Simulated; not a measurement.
# Sn: how the settings move a relaxation, part 2 of 2

How sensitive is a relaxation of Sn to its settings? A reference run comes first, then two runs with altered input.

Reference level DFT, PBEsol, PAW with the program's default frozen-core files, scalar-relativistic; relaxation of cell and atoms. The steps go on from the part before.

### 4 Variant: chi_scale 0.3, n_extra_bands 4, dispersion d4

The input, input.yaml:

```yaml
crystal:
  lattice:
    - [0.0, 3.27038945088, 3.27038945088]
    - [3.27038945088, 0.0, 3.27038945088]
    - [3.27038945088, 3.27038945088, 0.0]
  atoms:
    - { symbol: Sn, position: [0.5, 0.5, 0.5] }
    - { symbol: Sn, position: [0.75, 0.75, 0.75] }
kpoints:
  mp_grid: { grid: [14, 14, 14] }
scf:
  occupations: { method: fermi_dirac, width: 0.1 }
  initial_density: { chi_scale: 0.3 }
  n_extra_bands: 4
hamiltonian:
  xc: pbesol
  pseudopotentials: { kind: paw }
  dispersion: d4
relax:
  f_tol: 0.002
  max_steps: 80
  cell: { p_target: 5 }
output:
  forces: true
  stress: true
```

Started as:

```sh
dft run input.yaml --threads 1 --pin off --max-ram 2048MiB --backend cpu --events-out ev --progress --plain --runs-dir out
```

What it wrote:

```text
scf.n_extra_bands = 4 over 14 filled bands (N_el = 28.0): the run solves 18 bands
Engine: dft
Pseudopotentials: kind: paw
Pseudopotential: Sn, paw, valence charge 14, recommended cutoff 420 eV (normal), Sn.paw
Functional definition: PBEsol
  exchange = pbesol_x
  correlation = pbesol_c
Crystal: 2 atoms, lattice volume = 69.957 Å³
Basis set: ecut = 420 eV, 1363 PW (Γ), exchange–correlation on 64×64×64 points (8 copies of the dense FFT grid, shifted against one another)
Bands: 18, of which v1, the nominal top of the filled ones, is band 14 counted from 1 (13 counted from 0)
Symmetry: 48 space group operations
Space group: Fd-3m (ITA 227), of the structure as read, at distance tolerance 4.1e-5 Å
k-points: 104 of 2744
Non-local potential: Sn, projectors of the file, l = 0: 2, l = 1: 2, l = 2: 2, l = 3: 2
PAW form: soft (Blöchl's): semilocal exchange-correlation on the pseudo side does not see the compensation charge
PAW frozen core: Sn, regenerated for the run's functional, and the local potential with it (the file was generated under x = pbe(κ = 0.804, μ = 0.2195149727645171), c = pbe(β = 0.06672455060314922))
PAW one-centre angular grid: Sn, 590 points (default); XC on 64 Gauss nodes
Initial density: superposition of atomic densities (chi_scale 0.3, normalization cell)
Initial wavefunctions: pseudopotential atomic-orbital guess
Functional: x = pbesol(κ = 0.804, μ = 0.12345679012345678), c = pbesol(β = 0.046)
SCF iter   1: F=—  HF=-11899.969045 eV  |F-HF|=—  |Δ(HF+E_count)|=         —  Δρ=2.15e-2  dr2=3.26e-1  ethr=3.10e-3  ⟨swp⟩=5.8  Hψ=9887  notcnv=0
preconditioner: auto → Kerker (q_TF=auto, 2.342 Å⁻¹)  [metal: Δε(μ)=0.090 eV  Ē_g=19.860 eV  σ=0.100 eV  W_gap=0.22  n_scr=14 (ndim 8)  ℏωp=23.5 eV  f_vac=0.007  D(μ)=0.13/eV (n_scr^D=0)]
SCF iter   2: F=—  HF=-11899.927408 eV  |F-HF|=—  |Δ(HF+E_count)|=   4.16e-2  Δρ=1.42e-2  dr2=1.58e-1  ethr=1.17e-3  ⟨swp⟩=2.0  Hψ=3089  notcnv=0
SCF iter   3: F=—  HF=-11899.900003 eV  |F-HF|=—  |Δ(HF+E_count)|=   2.74e-2  Δρ=2.91e-3  dr2=1.57e-2  ethr=5.65e-4  ⟨swp⟩=1.9  Hψ=2184  notcnv=0
SCF iter   4: F=—  HF=-11899.899375 eV  |F-HF|=—  |Δ(HF+E_count)|=   6.28e-4  Δρ=1.46e-3  dr2=3.28e-3  ethr=5.59e-5  ⟨swp⟩=1.9  Hψ=2070  notcnv=0
SCF iter   5: F=—  HF=-11899.900555 eV  |F-HF|=—  |Δ(HF+E_count)|=   1.18e-3  Δρ=2.68e-4  dr2=7.82e-5  ethr=1.17e-5  ⟨swp⟩=2.0  Hψ=2293  notcnv=0
SCF iter   6: F=—  HF=-11899.900699 eV  |F-HF|=—  |Δ(HF+E_count)|=   1.44e-4  Δρ=5.16e-5  dr2=1.53e-6  ethr=2.79e-7  ⟨swp⟩=2.0  Hψ=2319  notcnv=0
SCF iter   7: F=-11899.900706 eV  HF=-11899.900706 eV  |F-HF|=1.29e-7  |Δ(HF+E_count)|=   6.83e-6  Δρ=9.17e-6  dr2=5.55e-8  ethr=3.57e-10  ⟨swp⟩=3.9  Hψ=7685  notcnv=0
SCF 1 converged in 7 iterations: F = -11899.900706 eV  dr2 = 5.55e-8
relax step   1: F+E_penalty+E_count = -11899.90070630 eV  Δ(F+E_penalty+E_count) = +0.000e0 eV  max|allowed force component| = 2.313e-18 eV/Å  Δτ_max = 0.0000 Å  P = -0.834 GPa  Ω = 69.957 Å³  (7 SCF iters, dr2 threshold 1.00e-7 eV, accepted)
Crystal: 2 atoms, lattice volume = 60.216 Å³
Basis set: ecut = 420 eV, 1243 PW (Γ), exchange–correlation on 64×64×64 points (8 copies of the dense FFT grid, shifted against one another)
Initial density: handed on by an earlier stage of this run
Initial wavefunctions: those handed on with the density
iter 1 solved again at ethr=5.07e-5 eV; its pass at ethr=3.10e-3 eV (dr2=1.42e-2 eV) is discarded
SCF iter   1: F=—  HF=-11899.726102 eV  |F-HF|=—  |Δ(HF+E_count)|=         —  Δρ=4.77e-3  dr2=1.43e-2  ethr=5.07e-5  ⟨swp⟩=1.5  Hψ=12667  notcnv=0
preconditioner: auto → Kerker (q_TF=auto, 2.401 Å⁻¹)  [metal: Δε(μ)=0.123 eV  Ē_g=20.581 eV  σ=0.100 eV  W_gap=0.30  n_scr=14 (ndim 8)  ℏωp=25.3 eV  f_vac=0.022  D(μ)=0.07/eV (n_scr^D=0)]
SCF iter   2: F=—  HF=-11899.725871 eV  |F-HF|=—  |Δ(HF+E_count)|=   2.31e-4  Δρ=3.18e-3  dr2=7.65e-3  ethr=5.07e-5  ⟨swp⟩=1.0  Hψ=1872  notcnv=0
SCF iter   3: F=—  HF=-11899.725618 eV  |F-HF|=—  |Δ(HF+E_count)|=   2.52e-4  Δρ=6.95e-4  dr2=6.19e-4  ethr=2.73e-5  ⟨swp⟩=1.0  Hψ=1873  notcnv=0
SCF iter   4: F=—  HF=-11899.725812 eV  |F-HF|=—  |Δ(HF+E_count)|=   1.94e-4  Δρ=2.98e-4  dr2=8.32e-5  ethr=2.21e-6  ⟨swp⟩=2.0  Hψ=2275  notcnv=0
SCF iter   5: F=—  HF=-11899.725846 eV  |F-HF|=—  |Δ(HF+E_count)|=   3.44e-5  Δρ=4.41e-5  dr2=1.08e-6  ethr=2.97e-7  ⟨swp⟩=2.8  Hψ=3385  notcnv=0
SCF iter   6: F=-11899.725849 eV  HF=-11899.725849 eV  |F-HF|=1.12e-7  |Δ(HF+E_count)|=   2.29e-6  Δρ=7.97e-6  dr2=2.83e-8  ethr=7.14e-10  ⟨swp⟩=5.4  Hψ=6468  notcnv=0
SCF 2 converged in 6 iterations: F = -11899.725849 eV  dr2 = 2.83e-8
relax step   2: F+E_penalty+E_count = -11899.72584876 eV  Δ(F+E_penalty+E_count) = +1.749e-1 eV  max|allowed force component| = 6.476e-17 eV/Å  Δτ_max = 0.0000 Å  P = +7.838 GPa  Ω = 60.216 Å³  energy of the carried Pulay correction = +1.699e-3 eV  (6 SCF iters, dr2 threshold 2.00e-7 eV, accepted)
Crystal: 2 atoms, lattice volume = 63.090 Å³
iter 1 solved again at ethr=5.37e-6 eV; its pass at ethr=3.10e-3 eV (dr2=1.50e-3 eV) is discarded
SCF iter   1: F=—  HF=-11899.834499 eV  |F-HF|=—  |Δ(HF+E_count)|=         —  Δρ=1.51e-3  dr2=1.51e-3  ethr=5.37e-6  ⟨swp⟩=2.4  Hψ=12715  notcnv=0
preconditioner: auto → Kerker (q_TF=auto, 2.383 Å⁻¹)  [metal: Δε(μ)=0.016 eV  Ē_g=20.392 eV  σ=0.100 eV  W_gap=0.04  n_scr=14 (ndim 8)  ℏωp=24.7 eV  f_vac=0.073  D(μ)=0.09/eV (n_scr^D=0)]
SCF iter   2: F=—  HF=-11899.834554 eV  |F-HF|=—  |Δ(HF+E_count)|=   5.51e-5  Δρ=1.01e-3  dr2=8.23e-4  ethr=5.37e-6  ⟨swp⟩=1.0  Hψ=1872  notcnv=0
SCF iter   3: F=—  HF=-11899.834644 eV  |F-HF|=—  |Δ(HF+E_count)|=   9.02e-5  Δρ=2.28e-4  dr2=7.30e-5  ethr=2.94e-6  ⟨swp⟩=1.2  Hψ=1962  notcnv=0
SCF iter   4: F=—  HF=-11899.834679 eV  |F-HF|=—  |Δ(HF+E_count)|=   3.51e-5  Δρ=8.61e-5  dr2=7.73e-6  ethr=2.61e-7  ⟨swp⟩=2.0  Hψ=2290  notcnv=0
SCF iter   5: F=-11899.834684 eV  HF=-11899.834684 eV  |F-HF|=1.63e-7  |Δ(HF+E_count)|=   4.35e-6  Δρ=1.43e-5  dr2=1.00e-7  ethr=7.14e-10  ⟨swp⟩=3.9  Hψ=7908  notcnv=0
SCF 3 converged in 5 iterations: F = -11899.834684 eV  dr2 = 1.00e-7
relax step   3: F+E_penalty+E_count = -11899.83468394 eV  Δ(F+E_penalty+E_count) = -1.088e-1 eV  max|allowed force component| = 4.163e-17 eV/Å  Δτ_max = 0.0000 Å  P = +4.492 GPa  Ω = 63.090 Å³  energy of the carried Pulay correction = +1.172e-3 eV  (5 SCF iters, dr2 threshold 2.00e-7 eV, accepted)
Crystal: 2 atoms, lattice volume = 62.612 Å³
iter 1 solved again at ethr=3.41e-7 eV; its pass at ethr=3.10e-3 eV (dr2=9.54e-5 eV) is discarded
SCF iter   1: F=—  HF=-11899.820616 eV  |F-HF|=—  |Δ(HF+E_count)|=         —  Δρ=2.45e-4  dr2=3.87e-5  ethr=3.41e-7  ⟨swp⟩=3.0  Hψ=11332  notcnv=0
preconditioner: auto → Kerker (q_TF=auto, 2.386 Å⁻¹)  [metal: Δε(μ)=0.033 eV  Ē_g=20.420 eV  σ=0.100 eV  W_gap=0.08  n_scr=14 (ndim 8)  ℏωp=24.8 eV  f_vac=0.055  D(μ)=0.09/eV (n_scr^D=0)]
SCF iter   2: F=—  HF=-11899.820616 eV  |F-HF|=—  |Δ(HF+E_count)|=   9.00e-8  Δρ=1.62e-4  dr2=2.06e-5  ethr=1.38e-7  ⟨swp⟩=1.0  Hψ=1872  notcnv=0
SCF iter   3: F=—  HF=-11899.820616 eV  |F-HF|=—  |Δ(HF+E_count)|=   3.84e-7  Δρ=3.54e-5  dr2=1.64e-6  ethr=7.35e-8  ⟨swp⟩=1.2  Hψ=1897  notcnv=0
SCF iter   4: F=—  HF=-11899.820617 eV  |F-HF|=—  |Δ(HF+E_count)|=   7.01e-7  Δρ=1.51e-5  dr2=2.40e-7  ethr=5.85e-9  ⟨swp⟩=2.0  Hψ=2299  notcnv=0
SCF iter   5: F=-11899.820617 eV  HF=-11899.820617 eV  |F-HF|=8.52e-9  |Δ(HF+E_count)|=   9.27e-8  Δρ=2.50e-6  dr2=3.48e-9  ethr=7.14e-10  ⟨swp⟩=4.9  Hψ=5841  notcnv=0
SCF 4 converged in 5 iterations: F = -11899.820617 eV  dr2 = 3.48e-9
relax step   4: F+E_penalty+E_count = -11899.82061689 eV  Δ(F+E_penalty+E_count) = +1.407e-2 eV  max|allowed force component| = 3.932e-17 eV/Å  Δτ_max = 0.0000 Å  P = +4.994 GPa  Ω = 62.612 Å³  energy of the carried Pulay correction = +1.258e-3 eV  (5 SCF iters, dr2 threshold 2.00e-7 eV, accepted)
Basis set: ecut = 420 eV, 1243 PW (Γ), exchange–correlation on 60×60×60 points (8 copies of the dense FFT grid, shifted against one another)
Initial wavefunctions: pseudopotential atomic-orbital guess (no wavefunctions were taken with the density)
iter 1 solved again at ethr=4.20e-7 eV; its pass at ethr=3.10e-3 eV (dr2=1.18e-4 eV) is discarded
SCF iter   1: F=—  HF=-11899.819417 eV  |F-HF|=—  |Δ(HF+E_count)|=         —  Δρ=1.03e-4  dr2=1.01e-6  ethr=4.20e-7  ⟨swp⟩=2.7  Hψ=14055  notcnv=0
SCF iter   2: F=—  HF=-11899.819418 eV  |F-HF|=—  |Δ(HF+E_count)|=   1.26e-6  Δρ=5.18e-5  dr2=2.54e-7  ethr=3.61e-9  ⟨swp⟩=2.0  Hψ=3324  notcnv=0
SCF iter   3: F=—  HF=-11899.819419 eV  |F-HF|=—  |Δ(HF+E_count)|=   4.16e-7  Δρ=1.11e-5  dr2=2.28e-8  ethr=9.08e-10  ⟨swp⟩=3.0  Hψ=3346  notcnv=0
SCF iter   4: F=—  HF=-11899.819419 eV  |F-HF|=—  |Δ(HF+E_count)|=   1.40e-8  Δρ=7.04e-7  dr2=1.39e-10  ethr=8.13e-11  ⟨swp⟩=2.0  Hψ=2292  notcnv=0
SCF iter   5: F=-11899.819419 eV  HF=-11899.819419 eV  |F-HF|=1.46e-11  |Δ(HF+E_count)|=  1.82e-10  Δρ=1.38e-7  dr2=8.38e-12  ethr=1.00e-12  ⟨swp⟩=6.7  Hψ=8710  notcnv=0
SCF 5 converged in 5 iterations: F = -11899.819419 eV  dr2 = 8.38e-12
relax step   5: F+E_penalty+E_count = -11899.81941852 eV  Δ(F+E_penalty+E_count) = +1.198e-3 eV  max|allowed force component| = 6.014e-17 eV/Å  Δτ_max = 0.0000 Å  P = +4.988 GPa  Ω = 62.612 Å³  stress off target by 1.23e-2 GPa  SCF on the basis re-selected at this cell (its energy is not comparable with the rows above)  (5 SCF iters)
basis re-selected at this cell: Δ(F+E_penalty+E_count) = +1.198e-3 eV, ΔP = -0.006 GPa vs the last step (what re-selecting the basis moved, of the pressure what is left beyond the Pulay correction that the steps carried, after the strain that the cell walked since its last selection, with what the two solves' SCF thresholds leave and, on support functions, any second-order correction that the steps lacked; it is no measure of the basis error at this ecutwfc). The dense FFT grid was sized anew with the basis: this SCF ran on 30×30×30 points, the steps before it on 32×32×32, so part of this shift can come from that change (see relax.cell in the input reference). This SCF's stress stands 1.23e-2 GPa from its target on what of the cell is left free (relax.cell.stress_tol is 5.00e-2 GPa) and its largest allowed force component is 6.01e-17 eV/Å (relax.f_tol is 2.00e-3 eV/Å): within both
SCF converged after 5 iterations
Free energy (F): -11899.819419 eV
Harris-Foulkes:  -11899.819419 eV  (|F-HF|=1.46e-11)
Internal energy: -11899.816211 eV  (E = F + TS)
E sigma→0 (E₀):  -11899.817815 eV
Entropy (-TS):   -0.003207 eV (-1.604 meV/atom)
Fermi energy:    8.944217 eV
--- Per-component energies (eV) ---
  E_band       = -223.910279
  E_kinetic    = 378.288708
  E_local      = -2195.220521  (includes V_loc(G=0)·N_el)
  E_nonlocal   = -60.010533
  E_hartree    = 1281.457924
  E_xc         = -758.684709
  E_vxc        = -194.475974  (∫ρ·V_xc dr)
  E_paw        = -8133.845289  (= ΣΔE_a)
  E_vpaw       = -715.407788  (= ΣTr[D̂ρ^β])
  E_aug_tail   = -0.000001  (compensation charges beyond the density's cutoff)
  E_ewald      = -2411.938346
  E_disp       = -0.433125  (pairwise vdW)
  E_core_change = 0.569680  (= ΣΔE_core)
  E_smearing   = -0.003207  (= −TS)
  E_closure    = -0.000000  (closes the sum)
  Σ components = -11899.819419   (vs F -11899.819419, Δ=0.00e0)
--- Forces (eV/Å), atoms counted from 1 ---
  atom   1  Sn    -0.00000000    -0.00000000    -0.00000000
  atom   2  Sn     0.00000000    -0.00000000    -0.00000000
  max |Σ_I F_I| component: 1.39e-17 eV/Å
--- Stress (GPa, compression-positive) ---
        4.987733      -0.000000      -0.000000
       -0.000000       4.987733       0.000000
       -0.000000      -0.000000       4.987733
  P = ⅓ Tr σ = 4.9877 GPa (49.877 kbar)
--- Relaxed structure (4 steps of the walk, 4 accepted, 1 SCFs on fresh bases) ---
  F+E_penalty+E_count = -11899.81941852 eV   max|allowed force component| = 6.014e-17 eV/Å   (the final SCF, on the basis selected at the relaxed cell)
  cell:  # Å, volume = 62.6119 Å³
    - [-3.197345945244952e-33, 3.151681823918236, 3.151681823918236]
    - [3.151681823918236, 1.10824341175776e-33, 3.151681823918236]
    - [3.151681823918236, 3.151681823918236, 1.2483661480594195e-33]
  atoms:
    - { symbol: Sn, position: [0.5, 0.5, 0.5] }
    - { symbol: Sn, position: [0.7500000000000001, 0.7500000000000001, 0.7500000000000001] }
```

It took 31 s on 1 thread of Intel Xeon Platinum 8375C at 2.90GHz (Ice Lake), shared host; peak memory 0.43 GiB.

Changing the start and dispersion term moves the energy by -199.7 meV/atom, and the final volume goes from 63.59 to 62.61 Å³. The dispersion term adds attraction between atoms. Cost: 28 SCF cycles against 29.

### 5 All runs together

This closing draws on all 2 parts.

```
                                                   run     ending                                     energy change  pressure (GPa)  gap (eV)  force (eV/Å)  cycles  time
                                             reference  converged                                                 0             5.0      0.00          0.00      29  42 s
1: occupations.method gaussian, occupations.width 0.01  converged                               +0.4 meV/atom (σ→0)             5.0      0.00          0.00       -  28 s
      2: chi_scale 0.3, n_extra_bands 4, dispersion d4  converged  -199.7 meV/atom (offset of the dispersion model)             5.0      0.00          0.00      28  31 s
```

Times don't compare one to one where runs were asked for different outputs or read a saved state (see the inputs); cycles may leave out searches for a lower state.

What this shows: «occupations.method gaussian, occupations.width 0.01» moves the energy by +0.4 meV/atom.
